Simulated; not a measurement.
# C11H13ClZr: a spread of methods and bases

Aim: run C11H13ClZr under a spread of inputs, and see what each costs and gives.

Program: an electronic-structure code, Gaussian basis. Level of theory: the settings change from run to run. These are calculated values, not measurements.

## (1) The molecule

An earlier PBE0-D4 in a triple-zeta def2 set relaxation fixed the geometry. Zr takes a core potential in def2 sets; no spin-orbit term is included.

SMILES `[CH3][Zr]12345678([Cl])([C@H]9[C@@H]1[C@@H]2[C@@H]3[C@H]94)[C@H]1[C@@H]5[C@@H]6[C@@H]7[C@H]18`, 26 atoms, charge 0, spin multiplicity 1.

Atoms are counted from 1 here; the program's logs count them from 0.

Bond lengths: C1–Zr2 2.266 Å, C1–H14 1.094 Å, C1–H15 1.095 Å, C1–H16 1.095 Å, Zr2–Cl3 2.417 Å, Zr2–C4 2.528 Å, Zr2–C5 2.522 Å, Zr2–C6 2.510 Å, Zr2–C7 2.510 Å, Zr2–C8 2.531 Å, Zr2–C9 2.538 Å, Zr2–C10 2.529 Å, Zr2–C11 2.506 Å, Zr2–C12 2.499 Å, Zr2–C13 2.535 Å, C4–C5 1.411 Å, C4–C8 1.408 Å, C4–H17 1.079 Å and more. Angles: Zr2–C1–H14 115.8°, Zr2–C1–H15 108.5°, Zr2–C1–H16 109.0°, H14–C1–H15 107.7°, H14–C1–H16 107.8°, H15–C1–H16 107.8°, C1–Zr2–Cl3 98.2°, C1–Zr2–C4 91.3°, C1–Zr2–C5 123.5°, C1–Zr2–C6 126.7°, C1–Zr2–C7 95.2°, C1–Zr2–C8 75.0°, C1–Zr2–C9 85.0°, C1–Zr2–C10 76.2°, C1–Zr2–C11 102.2°, C1–Zr2–C12 130.3°, C1–Zr2–C13 116.9°, Cl3–Zr2–C4 84.8° and more.

Geometry (Å):

```tsv
atom	x (Å)	y (Å)	z (Å)
C1	-0.1174	-1.4085	1.8432
Zr2	-0.1388	-0.4316	-0.2018
Cl3	-0.8061	-2.3586	-1.4996
C4	-2.6191	0.0214	-0.0232
C5	-2.1798	0.6596	-1.2026
C6	-1.3051	1.6992	-0.8356
C7	-1.2027	1.7045	0.5753
C8	-2.0246	0.6735	1.0741
C9	2.2808	-1.1846	-0.3420
C10	2.2439	-0.1227	0.5876
C11	1.8813	1.0475	-0.1050
C12	1.6908	0.7075	-1.4671
C13	1.9556	-0.6689	-1.6094
H14	0.0983	-0.7449	2.6861
H15	-1.0974	-1.8641	2.0201
H16	0.6298	-2.2084	1.8485
H17	-3.2672	-0.8407	0.0220
H18	-2.4398	0.3717	-2.2102
H19	-0.8077	2.3788	-1.5109
H20	-0.6153	2.3889	1.1689
H21	-2.1614	0.4208	2.1134
H22	2.4880	-2.2199	-0.1161
H23	2.4464	-0.1991	1.6444
H24	1.7776	2.0331	0.3227
H25	1.4218	1.3862	-2.2624
H26	1.8680	-1.2407	-2.5203
```

## (2) wB97X-V/def2-SVPD

This run has atoms shaken by 0.08 Å.

File in.yaml:

```yaml
crystal:
  periodic: [false, false, false]
  atoms:
    - {symbol: C, position_ang: [-0.203944, -1.447041, 1.912471]}
    - {symbol: Zr, position_ang: [-0.166264, -0.472786, -0.313804]}
    - {symbol: Cl, position_ang: [-0.859822, -2.438294, -1.445376]}
    - {symbol: C, position_ang: [-2.550588, -0.107468, -0.111608]}
    - {symbol: C, position_ang: [-2.300405, 0.718894, -1.259605]}
    - {symbol: C, position_ang: [-1.166257, 1.655948, -0.748614]}
    - {symbol: C, position_ang: [-1.206012, 1.668008, 0.570752]}
    - {symbol: C, position_ang: [-2.169611, 0.706343, 1.177882]}
    - {symbol: C, position_ang: [2.240207, -1.094879, -0.295483]}
    - {symbol: C, position_ang: [2.287784, -0.117860, 0.647151]}
    - {symbol: C, position_ang: [1.928222, 0.992138, -0.140052]}
    - {symbol: C, position_ang: [1.674514, 0.714126, -1.476207]}
    - {symbol: C, position_ang: [2.133711, -0.692390, -1.598734]}
    - {symbol: H, position_ang: [0.105278, -0.748211, 2.701058]}
    - {symbol: H, position_ang: [-1.059127, -1.900418, 2.050517]}
    - {symbol: H, position_ang: [0.576456, -2.058915, 1.813528]}
    - {symbol: H, position_ang: [-3.499090, -0.880348, -0.046903]}
    - {symbol: H, position_ang: [-2.493652, 0.499821, -2.306620]}
    - {symbol: H, position_ang: [-0.754150, 2.252289, -1.416485]}
    - {symbol: H, position_ang: [-0.647546, 2.398603, 1.122506]}
    - {symbol: H, position_ang: [-2.269747, 0.405296, 2.090487]}
    - {symbol: H, position_ang: [2.440156, -2.107832, 0.011321]}
    - {symbol: H, position_ang: [2.614356, -0.123158, 1.603456]}
    - {symbol: H, position_ang: [1.796812, 2.058822, 0.283545]}
    - {symbol: H, position_ang: [1.441379, 1.397777, -2.411491]}
    - {symbol: H, position_ang: [1.705135, -1.245737, -2.618293]}
basis:
  gaussian: {orbitals: def2-SVPD}
hamiltonian: {xc: {name: wB97X-V}}
```

Launch:

```
> dft run in.yaml --threads 11 --pin off --events-out ev --progress --plain --max-ram 174080MiB --backend cuda --devices 0, --max-vram 75GiB
```

Standard output:

```text
Functional definition: wB97X-V
  name "wB97X-V"
  cite "Mardirossian & Head-Gordon, Phys. Chem. Chem. Phys. 16, 9904 (2014) doi:10.1039/C3CP54374A"
  cite "Becke, J. Chem. Phys. 107, 8554 (1997) doi:10.1063/1.475007"
  cite "Vydrov & Van Voorhis, J. Chem. Phys. 133, 244103 (2010) doi:10.1063/1.3521275"
  parameter omega = 0.3/bohr
  parameter cx = 0.167
  parameter cx1 = 0.603
  parameter cx2 = 1.194
  parameter css0 = 0.556
  parameter css1 = -0.257
  parameter cos0 = 1.219
  parameter cos1 = -1.850
  parameter b = 6.0
  parameter c = 0.01
  exchange = spin_sum(e_x_unif_sr(omega)*poly(b97_u_x, 1 - cx, cx1, cx2)) + cx*exact_x_sr(omega) + exact_x_lr(omega)
  correlation = spin_sum(e_c_pw_same_spin*poly(b97_u_same, css0, css1))
      + integral(e_c_pw_opposite_spin*poly(b97_u_opposite, cos0, cos1)) + vv10(b, c)
3289 factors; their error is unknown
1134 factors; integrals over basis functions are off by at most 1.8e-5 eV
mean field evaluation 1: about -25392.9545 eV, gradient 6.4e1 eV
mean field evaluation 2: about -25394.1981 eV, gradient 6.3e1 eV
mean field evaluation 4: about -25403.6770 eV, gradient 4.8e0 eV
mean field evaluation 8: about -25403.7446 eV, gradient 1.4e-1 eV
mean field evaluation 16: about -25403.7044 eV, gradient 1.2e-3 eV
mean field -25403.70436680 eV, -933.5689162308 hartree, gradient 4.2e-5 eV, S^2 0.000000; 0 other end points of the search recorded, 0 dependent functions left out
reference -25403.70436240 eV, -933.5689160690 hartree; 54, 54 occupied and 331, 331 virtual orbitals, 3289 factors
Total energy: -25403.70436240 eV, -933.5689160690 hartree
```

Run time: 6 s. Hardware: 1 × H100 with 11 threads of AMD EPYC 7R13, shared host.

## (3) r2SCAN0/STO-3G

This run has atoms shaken by 0.03 Å, a point charge of 1.00 e beside it.

File in.yaml:

```yaml
crystal:
  periodic: [false, false, false]
  atoms:
    - {symbol: C, position_ang: [-0.130222, -1.407168, 1.840863]}
    - {symbol: Zr, position_ang: [-0.113490, -0.444761, -0.208444]}
    - {symbol: Cl, position_ang: [-0.810202, -2.318678, -1.445844]}
    - {symbol: C, position_ang: [-2.587784, 0.082709, -0.003636]}
    - {symbol: C, position_ang: [-2.262037, 0.682618, -1.213249]}
    - {symbol: C, position_ang: [-1.284518, 1.742355, -0.852709]}
    - {symbol: C, position_ang: [-1.229290, 1.731304, 0.545756]}
    - {symbol: C, position_ang: [-1.925260, 0.617728, 1.074275]}
    - {symbol: C, position_ang: [2.233709, -1.225938, -0.361282]}
    - {symbol: C, position_ang: [2.200548, -0.108582, 0.577338]}
    - {symbol: C, position_ang: [1.911356, 1.016258, -0.072991]}
    - {symbol: C, position_ang: [1.668687, 0.685150, -1.467057]}
    - {symbol: C, position_ang: [1.978392, -0.644719, -1.605850]}
    - {symbol: H, position_ang: [0.097707, -0.731448, 2.658235]}
    - {symbol: H, position_ang: [-1.115487, -1.848979, 2.038321]}
    - {symbol: H, position_ang: [0.673293, -2.202063, 1.843321]}
    - {symbol: H, position_ang: [-3.297494, -0.796388, 0.051559]}
    - {symbol: H, position_ang: [-2.426496, 0.390600, -2.232094]}
    - {symbol: H, position_ang: [-0.789043, 2.345438, -1.539310]}
    - {symbol: H, position_ang: [-0.621039, 2.375131, 1.167136]}
    - {symbol: H, position_ang: [-2.189506, 0.450960, 2.139846]}
    - {symbol: H, position_ang: [2.496962, -2.231161, -0.102045]}
    - {symbol: H, position_ang: [2.436680, -0.205169, 1.625733]}
    - {symbol: H, position_ang: [1.740090, 2.055219, 0.282659]}
    - {symbol: H, position_ang: [1.393962, 1.435781, -2.250518]}
    - {symbol: H, position_ang: [1.865548, -1.273935, -2.519622]}
basis:
  gaussian: {orbitals: STO-3G, point_charges: [{charge: 1.00, position_ang: [6.586, -0.349, -0.303]}]}
hamiltonian: {xc: {name: r2SCAN0}}
```

Launch:

```
> dft run in.yaml --threads 11 --pin off --events-out ev --progress --plain --max-ram 174080MiB --backend cpu
```

Standard output, shortened:

```text
Functional definition: r2SCAN0
  name "r2SCAN0"
  cite "Bursch, Neugebauer, Ehlert & Grimme, J. Chem. Phys. 156, 134105 (2022) doi:10.1063/5.0086040"
  cite "Furness, Kaplan, Ning, Perdew & Sun, J. Phys. Chem. Lett. 11, 8208 (2020) doi:10.1021/acs.jpclett.0c02405"
  cite "Furness, Kaplan, Ning, Perdew & Sun, J. Phys. Chem. Lett. 11, 9248 (2020) doi:10.1021/acs.jpclett.0c03077"
  parent r2scan
[...]
1404 factors; integrals over basis functions are off by at most 5.9e-5 eV
[...]
mean field -119241.81565865 eV, -4382.0559004498 hartree, gradient 6.3e-5 eV, S^2 0.000000; 0 other end points of the search recorded, 0 dependent functions left out
reference -119241.81566579 eV, -4382.0559007123 hartree; 68, 68 occupied and 36, 36 virtual orbitals, 1404 factors
Total energy: -119241.81566579 eV, -4382.0559007123 hartree
```

Run time: 2.7 s. Hardware: 11 threads of AMD EPYC 7R13, shared host.

## (4) wB97M-V/def2-mTZVP

File in.yaml:

```yaml
crystal:
  periodic: [false, false, false]
  atoms:
    - {symbol: C, position_ang: [-0.117353, -1.408510, 1.843199]}
    - {symbol: Zr, position_ang: [-0.138790, -0.431588, -0.201776]}
    - {symbol: Cl, position_ang: [-0.806087, -2.358554, -1.499633]}
    - {symbol: C, position_ang: [-2.619122, 0.021362, -0.023201]}
    - {symbol: C, position_ang: [-2.179838, 0.659650, -1.202554]}
    - {symbol: C, position_ang: [-1.305075, 1.699227, -0.835631]}
    - {symbol: C, position_ang: [-1.202725, 1.704519, 0.575333]}
    - {symbol: C, position_ang: [-2.024622, 0.673527, 1.074131]}
    - {symbol: C, position_ang: [2.280779, -1.184600, -0.342016]}
    - {symbol: C, position_ang: [2.243916, -0.122705, 0.587586]}
    - {symbol: C, position_ang: [1.881271, 1.047474, -0.105027]}
    - {symbol: C, position_ang: [1.690761, 0.707513, -1.467104]}
    - {symbol: C, position_ang: [1.955627, -0.668894, -1.609410]}
    - {symbol: H, position_ang: [0.098335, -0.744906, 2.686094]}
    - {symbol: H, position_ang: [-1.097430, -1.864077, 2.020149]}
    - {symbol: H, position_ang: [0.629788, -2.208436, 1.848522]}
    - {symbol: H, position_ang: [-3.267238, -0.840716, 0.021960]}
    - {symbol: H, position_ang: [-2.439813, 0.371659, -2.210217]}
    - {symbol: H, position_ang: [-0.807712, 2.378757, -1.510912]}
    - {symbol: H, position_ang: [-0.615263, 2.388896, 1.168913]}
    - {symbol: H, position_ang: [-2.161376, 0.420760, 2.113361]}
    - {symbol: H, position_ang: [2.488015, -2.219887, -0.116149]}
    - {symbol: H, position_ang: [2.446438, -0.199119, 1.644392]}
    - {symbol: H, position_ang: [1.777626, 2.033087, 0.322682]}
    - {symbol: H, position_ang: [1.421849, 1.386240, -2.262412]}
    - {symbol: H, position_ang: [1.868018, -1.240698, -2.520280]}
basis:
  gaussian: {orbitals: def2-mTZVP}
hamiltonian: {xc: {name: wB97M-V}}
output: {forces: true}
```

Launch:

```
> dft run in.yaml --threads 11 --pin off --events-out ev --progress --plain --max-ram 174080MiB --backend cuda --devices 0, --max-vram 75GiB
```

Standard output, shortened:

```text
Functional definition: wB97M-V
  name "wB97M-V"
  cite "Mardirossian & Head-Gordon, J. Chem. Phys. 144, 214110 (2016) doi:10.1063/1.4952647"
  cite "Becke, J. Chem. Phys. 107, 8554 (1997) doi:10.1063/1.475007"
  cite "Vydrov & Van Voorhis, J. Chem. Phys. 133, 244103 (2010) doi:10.1063/1.3521275"
  # Of w^i u^j: cxij and so on, Table III.
[...]
  gx(w, u) = 1 - cx + cx01*u + cx10*w
  gss(w, u) = css00 + css04*u^4 + css10*w + css20*w^2 + css43*w^4*u^3
  gos(w, u) = cos00 + cos10*w + (cos20 + cos21*u)*w^2 + (cos60 + cos61*u)*w^6
[...]
      + integral(e_c_pw_mod_opposite_spin*gos(b97_w_opposite, b97_u_opposite)) + vv10(b, c)
2968 factors; integrals over basis functions are off by at most 1.2e-3 eV
803 factors; integrals over basis functions are off by at most 4.0e-6 eV
[...]
Atom 16 at    -3.267238    -0.840716     0.021960 Å, force     0.015190     0.028248     0.000960 eV/Å
Atom 17 at    -2.439813     0.371659    -2.210217 Å, force     0.000559     0.014226     0.031717 eV/Å
Atom 18 at    -0.807712     2.378757    -1.510912 Å, force    -0.019267    -0.011888     0.017150 eV/Å
Atom 19 at    -0.615263     2.388896     1.168913 Å, force    -0.027910    -0.009759    -0.011091 eV/Å
Atom 20 at    -2.161376     0.420760     2.113361 Å, force     0.003084     0.008611    -0.032255 eV/Å
Atom 21 at     2.488015    -2.219887    -0.116149 Å, force    -0.000680     0.029679    -0.005906 eV/Å
Atom 22 at     2.446438    -0.199119     1.644392 Å, force    -0.005073     0.002336    -0.030239 eV/Å
Atom 23 at     1.777626     2.033087     0.322682 Å, force     0.012389    -0.022213    -0.010326 eV/Å
Atom 24 at     1.421849     1.386240    -2.262412 Å, force     0.021397    -0.018250     0.016385 eV/Å
Atom 25 at     1.868018    -1.240698    -2.520280 Å, force     0.009461     0.020075     0.028827 eV/Å
Dipole moment:     0.198168     0.725483     0.089310 e Å
```

It took 7 s on 1 × H100 with 11 threads of AMD EPYC 7R13, shared host.

Largest force 0.382 eV/Å, dipole 3.64 D.

## (5) wB97/def2-SVPD

Set apart from the defaults: multiplicity 3.

Changes to in.yaml since step 4:

```diff
@@ -30,4 +30,5 @@
 basis:
-  gaussian: {orbitals: def2-mTZVP}
-hamiltonian: {xc: {name: wB97M-V}}
+  gaussian: {orbitals: def2-SVPD}
+magnetization: {spin_polarized: true, initial_magnetization: 2}
+hamiltonian: {xc: {name: wB97}}
 output: {forces: true}
```

Same command.

Standard output, shortened:

```text
Functional definition: wB97
  name "wB97"
  cite "Chai & Head-Gordon, J. Chem. Phys. 128, 084106 (2008) doi:10.1063/1.2834918"
  cite "Becke, J. Chem. Phys. 107, 8554 (1997) doi:10.1063/1.475007"
[...]
  # The coefficients of nought are those of the uniform gas.
[...]
      + integral(e_c_pw_opposite_spin*poly(b97_u_opposite, 1, cos1, cos2, cos3, cos4))
3245 factors; their error is unknown
1447 factors; integrals over basis functions are off by at most 3.2e-5 eV
[...]
mean field -25407.83433761 eV, -933.7206898586 hartree, gradient 9.6e-6 eV, S^2 2.006208; 10 other end points of the search recorded, 0 dependent functions left out
[...]
reference -25407.83431456 eV, -933.7206890116 hartree; 55, 53 occupied and 330, 332 virtual orbitals, 3245 factors
Total energy: -25407.83431456 eV, -933.7206890116 hartree
[...]
Atom 16 at    -3.267238    -0.840716     0.021960 Å, force    -0.286809    -0.305875     0.004848 eV/Å
Atom 17 at    -2.439813     0.371659    -2.210217 Å, force    -0.136001    -0.097220    -0.363022 eV/Å
Atom 18 at    -0.807712     2.378757    -1.510912 Å, force     0.216309     0.261338    -0.250048 eV/Å
Atom 19 at    -0.615263     2.388896     1.168913 Å, force     0.213467     0.273995     0.238636 eV/Å
Atom 20 at    -2.161376     0.420760     2.113361 Å, force    -0.104725    -0.050510     0.474087 eV/Å
Atom 21 at     2.488015    -2.219887    -0.116149 Å, force     0.153665    -0.409291     0.041328 eV/Å
Atom 22 at     2.446438    -0.199119     1.644392 Å, force     0.164190     0.029791     0.462985 eV/Å
Atom 23 at     1.777626     2.033087     0.322682 Å, force    -0.058579     0.379271     0.176738 eV/Å
Atom 24 at     1.421849     1.386240    -2.262412 Å, force    -0.124293     0.263776    -0.300586 eV/Å
Atom 25 at     1.868018    -1.240698    -2.520280 Å, force    -0.026785    -0.213303    -0.342313 eV/Å
Dipole moment:     0.240512     0.445805     0.990461 e Å
```

Wall time 26 s (1 × H100 with 11 threads of AMD EPYC 7R13, shared host).

Largest force 5.125 eV/Å, dipole 5.34 D, ⟨S²⟩ 2.006.

## (6) PBE-QIDH/STO-3G

This run has finite nuclei, a point charge of 1.00 e beside it, the search for lower states set to off.

Changes to in.yaml since step 5:

```diff
@@ -30,5 +30,5 @@
 basis:
-  gaussian: {orbitals: def2-SVPD}
-magnetization: {spin_polarized: true, initial_magnetization: 2}
-hamiltonian: {xc: {name: wB97}}
+  gaussian: {orbitals: STO-3G, nuclear_model: gaussian, point_charges: [{charge: 1.00, position_ang: [5.102, -0.339, -0.077]}]}
+hamiltonian: {xc: {name: PBE-QIDH}}
+scf: {lower_state_search: off}
 output: {forces: true}
```

Launch:

```
> dft run in.yaml --threads 11 --pin off --events-out ev --progress --plain --max-ram 174080MiB --backend cpu
```

Standard output, shortened:

```text
Functional definition: PBE-QIDH
  name "PBE-QIDH"
  cite "Brémond, Sancho-García, Pérez-Jiménez & Adamo, J. Chem. Phys. 141, 031101 (2014) doi:10.1063/1.4890314"
  cite "Perdew, Burke & Ernzerhof, Phys. Rev. Lett. 77, 3865 (1996) doi:10.1103/PhysRevLett.77.3865"
[...]
1405 factors; integrals over basis functions are off by at most 6.8e-5 eV
[...]
mean field -119191.48705547 eV, -4380.2063583967 hartree, gradient 6.2e-6 eV, S^2 0.000000; 0 other end points of the search recorded, 0 dependent functions left out
30 core orbitals not correlated: weight in the atoms' cores, before any rotation towards them, 1.000 or more for the frozen orbitals, at most 0.000 for the correlated occupied ones
reference -119191.48706687 eV, -4380.2063588159 hartree; 38, 38 occupied and 36, 36 virtual orbitals, 1405 factors
second order -23.42478304 eV of doubles, -0.00000000 eV of singles
[...]
Atom 17 at    -2.439813     0.371659    -2.210217 Å, force    -0.222743    -0.052019    -0.464188 eV/Å
Atom 18 at    -0.807712     2.378757    -1.510912 Å, force     0.124171     0.347186    -0.279632 eV/Å
Atom 19 at    -0.615263     2.388896     1.168913 Å, force     0.141649     0.347371     0.242348 eV/Å
Atom 20 at    -2.161376     0.420760     2.113361 Å, force    -0.150568    -0.057298     0.499682 eV/Å
Atom 21 at     2.488015    -2.219887    -0.116149 Å, force     0.081061    -0.416434     0.079632 eV/Å
Atom 22 at     2.446438    -0.199119     1.644392 Å, force     0.055503    -0.012547     0.462198 eV/Å
Atom 23 at     1.777626     2.033087     0.322682 Å, force     0.001038     0.409289     0.154596 eV/Å
Atom 24 at     1.421849     1.386240    -2.262412 Å, force    -0.041325     0.297055    -0.331295 eV/Å
Atom 25 at     1.868018    -1.240698    -2.520280 Å, force     0.032658    -0.255367    -0.455614 eV/Å
Dipole moment:    -0.283012     0.837573     0.068326 e Å
Checks for a lower state left out: starts, cluster_reference, orbital_swaps, neighbouring_geometries, increment
```

Run time: 5.5 s. Hardware: 11 threads of AMD EPYC 7R13, shared host.

Largest force 1.382 eV/Å, dipole 4.26 D.

## (7) RPBE/def2-TZVP

Options: atoms shaken by 0.03 Å, high accuracy.

File in.yaml:

```yaml
crystal:
  periodic: [false, false, false]
  atoms:
    - {symbol: C, position_ang: [-0.120067, -1.389832, 1.866538]}
    - {symbol: Zr, position_ang: [-0.120838, -0.427949, -0.227966]}
    - {symbol: Cl, position_ang: [-0.788701, -2.319051, -1.495265]}
    - {symbol: C, position_ang: [-2.633413, 0.000376, -0.022664]}
    - {symbol: C, position_ang: [-2.140612, 0.673745, -1.199958]}
    - {symbol: C, position_ang: [-1.279791, 1.700724, -0.836301]}
    - {symbol: C, position_ang: [-1.221446, 1.652953, 0.539365]}
    - {symbol: C, position_ang: [-2.054109, 0.624215, 1.064291]}
    - {symbol: C, position_ang: [2.285353, -1.202302, -0.287978]}
    - {symbol: C, position_ang: [2.147263, -0.108559, 0.595315]}
    - {symbol: C, position_ang: [1.866374, 1.039352, -0.109161]}
    - {symbol: C, position_ang: [1.639631, 0.746537, -1.406499]}
    - {symbol: C, position_ang: [1.986644, -0.688684, -1.607696]}
    - {symbol: H, position_ang: [0.099674, -0.668328, 2.707633]}
    - {symbol: H, position_ang: [-1.054269, -1.917929, 2.015029]}
    - {symbol: H, position_ang: [0.647226, -2.191724, 1.851664]}
    - {symbol: H, position_ang: [-3.276658, -0.764316, 0.034752]}
    - {symbol: H, position_ang: [-2.429709, 0.372058, -2.163556]}
    - {symbol: H, position_ang: [-0.836402, 2.381538, -1.525320]}
    - {symbol: H, position_ang: [-0.580400, 2.390267, 1.163714]}
    - {symbol: H, position_ang: [-2.173209, 0.399844, 2.110765]}
    - {symbol: H, position_ang: [2.484721, -2.230295, -0.119919]}
    - {symbol: H, position_ang: [2.479402, -0.169875, 1.655931]}
    - {symbol: H, position_ang: [1.772171, 2.026516, 0.342561]}
    - {symbol: H, position_ang: [1.427113, 1.354218, -2.195259]}
    - {symbol: H, position_ang: [1.874418, -1.237926, -2.515983]}
basis:
  gaussian: {orbitals: def2-TZVP}
hamiltonian: {xc: {name: RPBE}}
accuracy: high
output: {forces: true}
```

Launch:

```
> dft run in.yaml --threads 11 --pin off --events-out ev --progress --plain --max-ram 174080MiB --backend cuda --devices 0, --max-vram 75GiB
```

Standard output, shortened:

```text
Functional definition: RPBE
  name "RPBE"
  cite "Hammer, Hansen & Nørskov, Phys. Rev. B 59, 7413 (1999) doi:10.1103/PhysRevB.59.7413"
  cite "Perdew, Burke & Ernzerhof, Phys. Rev. Lett. 77, 3865 (1996) doi:10.1103/PhysRevLett.77.3865"
[...]
9329 factors; integrals over basis functions are off by at most 2.0e-7 eV
[...]
mean field -25430.15661949 eV, -934.5410185871 hartree, gradient 1.8e-8 eV, S^2 0.000000; 0 other end points of the search recorded, 0 dependent functions left out
[...]
reference -25430.15662774 eV, -934.5410188901 hartree; 54, 54 occupied and 442, 442 virtual orbitals, 9329 factors
Total energy: -25430.15662774 eV, -934.5410188901 hartree
Atom 0 at    -0.120067    -1.389832     1.866538 Å, force     0.926070     0.261923     0.258923 eV/Å
Atom 1 at    -0.120838    -0.427949    -0.227966 Å, force    -0.766705    -0.187312     0.608695 eV/Å
[...]
Atom 16 at    -3.276658    -0.764316     0.034752 Å, force    -2.377540    -2.997227    -0.105672 eV/Å
Atom 17 at    -2.429709     0.372058    -2.163556 Å, force    -0.284675    -0.237581    -1.458152 eV/Å
Atom 18 at    -0.836402     2.381538    -1.525320 Å, force     0.487491     0.562099    -0.297184 eV/Å
Atom 19 at    -0.580400     2.390267     1.163714 Å, force    -1.134760    -1.270287    -0.829142 eV/Å
Atom 20 at    -2.173209     0.399844     2.110765 Å, force    -0.089778    -0.083758     0.273208 eV/Å
Atom 21 at     2.484721    -2.230295    -0.119919 Å, force     0.233537    -0.868854     0.559698 eV/Å
Atom 22 at     2.479402    -0.169875     1.655931 Å, force    -0.546999     0.185870    -0.638948 eV/Å
Atom 23 at     1.772171     2.026516     0.342561 Å, force    -0.017033    -0.021610     0.005537 eV/Å
Atom 24 at     1.427113     1.354218    -2.195259 Å, force    -0.671098     1.928335    -2.076883 eV/Å
Atom 25 at     1.874418    -1.237926    -2.515983 Å, force     0.010039    -0.374561    -0.588024 eV/Å
Dipole moment:     0.201767     0.620455     0.011226 e Å
```

Wall time 13 s (1 × H100 with 11 threads of AMD EPYC 7R13, shared host); peak host memory 2.4 GiB.

Largest force 4.805 eV/Å, dipole 3.13 D.

(Continued in part 2 of 2.)
